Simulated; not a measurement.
**GaLi (singlet): one geometry, many settings at distance Ga1–Li2 = 5.378 Å**

Aim: run GaLi (singlet) at one geometry under a spread of methods and options, and see what each costs and gives.

The runs use an electronic-structure code, Gaussian basis; the settings change from run to run.

42 further runs of the same task are left out: 18 for a known fault of the program, 2 for a mislabelled method, 15 that didn't finish, 7 set aside as unsound or not needed.

## Step 1: The system

The geometry derives from a PBE0/def2-TZVP stationary point (not a proven minimum). One bond is set to the value named and the two fragments are kept rigid. No spin-orbit coupling is included. The filled d shell of Ga may be among the frozen orbitals whatever the setting's name suggests; the logs give the count.

2 atoms, charge 0, spin multiplicity 1.

Atoms are counted from 1 here; the program's logs count them from 0.

No contacts short enough for the rule that draws bonds.

## Step 2: CCSDT(Q)/B on RHF/def2-SVP

File in.yaml:

```yaml
crystal:
  periodic: [false, false, false]
  atoms:
    - {symbol: Ga, position_ang: [0.000000, 0.000000, 0.000000]}
    - {symbol: Li, position_ang: [0.000000, 0.000000, 5.378000]}
basis:
  gaussian: {orbitals: def2-SVP, fitting: {mean_field: def2-universal-jkfit}}
magnetization: {spin_polarized: false}
correlation: {method: ccsdt_q_b, electrons: valence}
scf: {lower_state_search: full}
```

Started as:

```sh
dft run in.yaml --threads 1 --pin off --events-out ev --progress --plain --max-ram 2393MiB
```

Standard output, cut to the lines that bear on the results:

```text
Functional definition: HF
  name "HF"
  cite "Fock, Z. Phys. 61, 126 (1930) doi:10.1007/BF01340294"
  parent pbe
[...]
317 factors; integrals over basis functions are off by at most 4.2e-2 eV
[...]
mean field -52527.45597629 eV, -1930.3484027403 hartree, gradient 1.6e-6 eV, S^2 0.000000; 6 other end points of the search recorded, 0 dependent functions left out; unrestricted orbitals would lower it
determinant -52527.45597629 eV, -1930.3484027403 hartree, with singles and doubles -52533.55697256 eV, -1930.5726102177 hartree
determinant -52525.97806829 eV, -1930.2940906231 hartree, with singles and doubles -52532.71326427 eV, -1930.5416045099 hartree
determinant -52525.56301994 eV, -1930.2788378774 hartree, with singles and doubles -52532.10701207 eV, -1930.5193251526 hartree
determinant -52524.89867288 eV, -1930.2544235734 hartree, with singles and doubles -52530.81268278 eV, -1930.4717594285 hartree
[...]
unrestricted determinant -52528.85790069 eV, -1930.3999225116 hartree, S^2 0.9857
9 core orbitals not correlated: weight in the atoms' cores, before any rotation towards them, 1.000 or more for the frozen orbitals, at most 0.000 for the correlated occupied ones
reference -52527.45597629 eV, -1930.3484027403 hartree; 8, 8 occupied and 24, 24 virtual orbitals, 317 factors
second order -5.50326210 eV of doubles, -0.00000000 eV of singles
cycle   1  -5.23394742 eV  change   -7.7e-2 eV  update   1.5e-1
[...]
cycle  21  -6.41815849 eV  change    2.6e-7 eV  update   7.0e-7
perturbative correction 0.00011780 eV, 0.0000043290 hartree
WARN: these amplitudes may be one of several solutions (largest doubles amplitude 0.68, level shift 1.65 eV)
Total energy: -52533.87401698 eV, -1930.5842613853 hartree
```

It took 13 s on 1 thread of Arm Neoverse V2, shared host; peak memory 0.3 GiB.

From the report: correlation -6.4180 eV; T1 0.041; largest double amplitude 0.68. The report flags that the cluster equations may have other roots.

## Step 3: CISD/6-31G*

File in.yaml:

```yaml
crystal:
  periodic: [false, false, false]
  atoms:
    - {symbol: Ga, position_ang: [0.000000, 0.000000, 0.000000]}
    - {symbol: Li, position_ang: [0.000000, 0.000000, 5.378000]}
basis:
  gaussian: {orbitals: "6-31G*"}
correlation: {active_space: {ras: {orbitals: [2, 0, 33], electrons: 4, max_holes: 2, max_particles: 2}, fixed_orbitals: true}}
output: {forces: true}
```

Launched as before.

Standard output, cut to the lines that bear on the results:

```text
Functional definition: HF
  name "HF"
  cite "Fock, Z. Phys. 61, 126 (1930) doi:10.1007/BF01340294"
  parent pbe
[...]
452 factors; integrals over basis functions are off by at most 3.2e-4 eV
[...]
mean field -52526.78802303 eV, -1930.3238559108 hartree, gradient 1.6e-6 eV, S^2 0.000000; 5 other end points of the search recorded, 0 dependent functions left out
reference -52526.78802303 eV, -1930.3238559108 hartree; 17, 17 occupied and 33, 33 virtual orbitals, 452 factors
state -52529.07178509 eV, -1930.4077826185 hartree
[...]
Total energy: -52529.07178509 eV, -1930.4077826185 hartree
Atom 0 at     0.000000     0.000000     0.000000 Å, force    -0.000000     0.000000     0.223751 eV/Å
Atom 1 at     0.000000     0.000000     5.378000 Å, force     0.000000    -0.000000    -0.223751 eV/Å
Dipole moment:    -0.000000     0.000000    -0.030062 e Å
```

It took 1.6 s on 1 thread of Arm Neoverse V2, shared host.

From the report: 1,847 determinants.

## Step 4: BCCD(T) on RHF/def2-TZVP

File in.yaml:

```yaml
crystal:
  periodic: [false, false, false]
  atoms:
    - {symbol: Ga, position_ang: [0.000000, 0.000000, 0.000000]}
    - {symbol: Li, position_ang: [0.000000, 0.000000, 5.378000]}
basis:
  gaussian: {orbitals: def2-TZVP, fitting: {mean_field: def2-universal-jkfit}}
magnetization: {spin_polarized: false}
correlation: {method: bccd_t, electrons: outside_noble_gas}
```

The command is unchanged.

Standard output, cut to the lines that bear on the results:

```text
Functional definition: HF
  name "HF"
  cite "Fock, Z. Phys. 61, 126 (1930) doi:10.1007/BF01340294"
  parent pbe
[...]
317 factors; integrals over basis functions are off by at most 2.9e0 eV
[...]
mean field -52534.41939837 eV, -1930.6043037818 hartree, gradient 1.4e-6 eV, S^2 0.000000; 5 other end points of the search recorded, 0 dependent functions left out; unrestricted orbitals would lower it
determinant -52534.41939837 eV, -1930.6043037818 hartree, with singles and doubles -52537.03045108 eV, -1930.7002581988 hartree
determinant -52532.94995893 eV, -1930.5503028783 hartree, with singles and doubles -52536.17471809 eV, -1930.6688105915 hartree
determinant -52532.10106585 eV, -1930.5191066331 hartree, with singles and doubles -52534.62174555 eV, -1930.6117399036 hartree
[...]
unrestricted determinant -52535.84916649 eV, -1930.6568467908 hartree, S^2 0.9909
15 core orbitals not correlated: weight in the atoms' cores, before any rotation towards them, 1.000 or more for the frozen orbitals, at most 0.000 for the correlated occupied ones
reference -52534.41939837 eV, -1930.6043037818 hartree; 2, 2 occupied and 45, 45 virtual orbitals, 317 factors
second order -1.70765887 eV of doubles, -0.00000000 eV of singles
cycle   1  -1.92949722 eV  change   -4.9e-1 eV  update   1.4e-1
[...]
cycle  18  -2.58609078 eV  change   -2.6e-7 eV  update   4.8e-7
perturbative correction -0.19906610 eV, -0.0073155443 hartree
WARN: these amplitudes may be one of several solutions (largest doubles amplitude 0.58, level shift 1.61 eV)
Total energy: -52537.20455526 eV, -1930.7066564095 hartree
```

Wall time 5.5 s (1 thread of Arm Neoverse V2, shared host).

From the report: correlation -2.7852 eV; largest double amplitude 0.58. The report flags that the cluster equations may have other roots.

## Step 5: CCSD(T)/cc-pVTZ-DK

File in.yaml:

```yaml
crystal:
  periodic: [false, false, false]
  atoms:
    - {symbol: Ga, position_ang: [0.000000, 0.000000, 0.000000]}
    - {symbol: Li, position_ang: [0.000000, 0.000000, 5.378000]}
basis:
  gaussian: {orbitals: cc-pVTZ-DK}
magnetization: {spin_polarized: true, initial_magnetization: 0}
hamiltonian: {xc: {name: PBE}}
correlation: {method: ccsd_t, electrons: outside_noble_gas}
```

Same command.

Standard output, cut to the lines that bear on the results:

```text
Functional definition: PBE
  name "PBE"
  cite "Perdew, Burke & Ernzerhof, Phys. Rev. Lett. 77, 3865 (1996) doi:10.1103/PhysRevLett.77.3865"
  parent pbe
[...]
464 factors; integrals over basis functions are off by at most 7.3e-4 eV
[...]
mean field -53090.30224911 eV, -1951.0326217555 hartree, gradient 1.3e-8 eV, S^2 0.864086; 19 other end points of the search recorded, 0 dependent functions left out
15 core orbitals not correlated: weight in the atoms' cores, before any rotation towards them, 0.999 or more for the frozen orbitals, at most 0.000 for the correlated occupied ones
reference -53051.24132903 eV, -1949.5971594190 hartree; 2, 2 occupied and 56, 56 virtual orbitals, 464 factors
second order -1.00986806 eV of doubles, -0.12722716 eV of singles
cycle   1  -1.36183715 eV  change   -2.2e-1 eV  update   5.6e-2
[...]
cycle  18  -1.49536701 eV  change   -8.4e-7 eV  update   4.7e-6
perturbative correction -0.02896243 eV, -0.0010643497 hartree
Total energy: -53052.76565847 eV, -1949.6531774926 hartree
Relativity: scalar
```

Run time: 40 s. Hardware: 1 thread of Arm Neoverse V2, shared host.

From the report: ⟨S²⟩ of the determinant 0.864 (pure singlet: 0.00); correlation -1.5243 eV; T1 0.050; largest double amplitude 0.07. The determinant is far from a pure spin state, so its energy mixes those of several spin states (harmless only where they are near-degenerate, as at dissociation). The orbitals are Kohn-Sham ones, so correlation energy and T1 don't compare with those on Hartree-Fock orbitals.

## Step 6: The runs in one table

 † marks a result that the program doubts.

| level | correlated | functions | energy (eV) | time |
| --- | --- | --- | --- | --- |
| CCSDT(Q)/B on RHF/def2-SVP † | valence | 41 | -52533.8740 | 13 s |
| CISD/6-31G* | outside noble gas | 50 | -52529.0718 | 1.6 s |
| BCCD(T) on RHF/def2-TZVP † | outside noble gas | 62 | -52537.2046 | 5.5 s |
| CCSD(T)/cc-pVTZ-DK (on PBE orbitals) | outside noble gas | 73 | -53052.7657 | 40 s |

## Step 7: What came out

| quantity | value |
| --- | --- |
| runs | 4 |
| quickest | CISD/6-31G*, 1.6 s |
| slowest | CCSD(T)/cc-pVTZ-DK (on PBE orbitals), 40 s |

What this shows: Total energies in different bases, with other cores or another treatment of relativity can't be set against each other. CCSD(T)/cc-pVTZ-DK (on PBE orbitals) took 25 times as long as CISD/6-31G*; the jobs differ in more than the method.
